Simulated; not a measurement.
# CHClGe (singlet): inputs that go wrong at distance Ge2–Cl3 = 1.904 Å

2 inputs are run for CHClGe (singlet) as typed; the log has to tell whether the result can be used and what must change.

The runs use an electronic-structure code, Gaussian basis; the settings change from run to run.

## (1) What is computed

The geometry derives from a PBE0/def2-TZVP stationary point (not a proven minimum). One bond is set to the value named and the two fragments are kept rigid. No spin-orbit coupling is included. The filled d shell of Ge counts as core when cores are frozen.

4 atoms, charge 0, spin multiplicity 1.

Atoms are counted from 1 here; the program's logs count them from 0.

Bond lengths: C1–Ge2 1.736 Å, C1–H4 1.087 Å, Ge2–Cl3 1.904 Å. Angles: Ge2–C1–H4 133.7°, C1–Ge2–Cl3 129.0°.

## (2) Attempt 1

The input, in.yaml:

```yaml
crystal:
  periodic: [false, false, false]
  atoms:
    - {symbol: C, position_ang: [0.000000, -0.806915, 1.765606]}
    - {symbol: Ge, position_ang: [0.000000, 0.243984, 0.383939]}
    - {symbol: Cl, position_ang: [0.000000, -0.208432, -1.465530]}
    - {symbol: H, position_ang: [0.000000, -0.636755, 2.839422]}
basis:
  gaussian: {orbitals: cc-pVDZ}
correlation: {active_space: {ras: {orbitals: [8, 0, 36], electrons: 13, max_holes: 2, max_particles: 2}, fixed_orbitals: true}}
scf: {lower_state_search: light}
output: {forces: true}
```

Launch:

```
dft run in.yaml --threads 1 --pin off --events-out ev --progress --plain --max-ram 2393MiB
```

The program printed:

```text
Functional definition: HF
  name "HF"
  cite "Fock, Z. Phys. 61, 126 (1930) doi:10.1007/BF01340294"
  parent pbe
  exchange = exact_x
  correlation = 0
703 factors; integrals over basis functions are off by at most 6.9e-4 eV
mean field evaluation 1: about -70015.3353 eV, gradient 3.0e1 eV
mean field evaluation 2: about -70015.3453 eV, gradient 3.0e1 eV
mean field evaluation 4: about -70018.5951 eV, gradient 2.8e0 eV
mean field evaluation 8: about -70018.7288 eV, gradient 1.6e-1 eV
mean field evaluation 16: about -70015.7411 eV, gradient 2.9e-2 eV
mean field -70018.72959792 eV, -2573.1408523242 hartree, gradient 4.0e-6 eV, S^2 0.000000; 1 other end points of the search recorded, 0 dependent functions left out
reference -70018.72959792 eV, -2573.1408523242 hartree; 28, 28 occupied and 36, 36 virtual orbitals, 703 factors
Error: 13 electrons in 44 orbitals form no window around the highest filled level of the reference
```

Wall time 1.1 s (1 thread of Intel Xeon Platinum 8488C, shared host).

**Diagnosis.** The run stopped with an error. The electron count of the restricted space is wrong. Cure: count the correlated electrons again.

## (3) Attempt 2

The input, in.yaml:

```yaml
crystal:
  periodic: [false, false, false]
  atoms:
    - {symbol: C, position_ang: [0.000000, -0.806915, 1.765606]}
    - {symbol: Ge, position_ang: [0.000000, 0.243984, 0.383939]}
    - {symbol: Cl, position_ang: [0.000000, -0.208432, -1.465530]}
    - {symbol: H, position_ang: [0.000000, -0.636755, 2.839422]}
basis:
  gaussian: {orbitals: STO-3G, point_charges: [{charge: 1.00, position_ang: [3.315, 0.959, 0.103]}]}
magnetization: {spin_polarized: false}
correlation: {method: ccsd_t, frozen_orbitals: {C: 20}}
scf: {lower_state_search: full}
```

Same command.

The program printed:

```text
Functional definition: HF
  name "HF"
  cite "Fock, Z. Phys. 61, 126 (1930) doi:10.1007/BF01340294"
  parent pbe
  exchange = exact_x
  correlation = 0
Error: "frozen_orbitals" has no count for Ge
```

Wall time 0.06 s (1 thread of Intel Xeon Platinum 8488C, shared host).

Diagnosis: The run was refused. The frozen-orbital counts are incomplete or too large. Fix: leave frozen_orbitals out, or give each element a count that its core has.

## (4) Summary

| attempt | level | ended | cause | time |
| --- | --- | --- | --- | --- |
| 1 | CISD/cc-pVDZ | stopped by an error | the electron count of the restricted space is wrong | 1.1 s |
| 2 | CCSD(T) on RHF/STO-3G | refused | the frozen-orbital counts are incomplete or too large | 0.06 s |

1 stopped by an error, 1 refused.
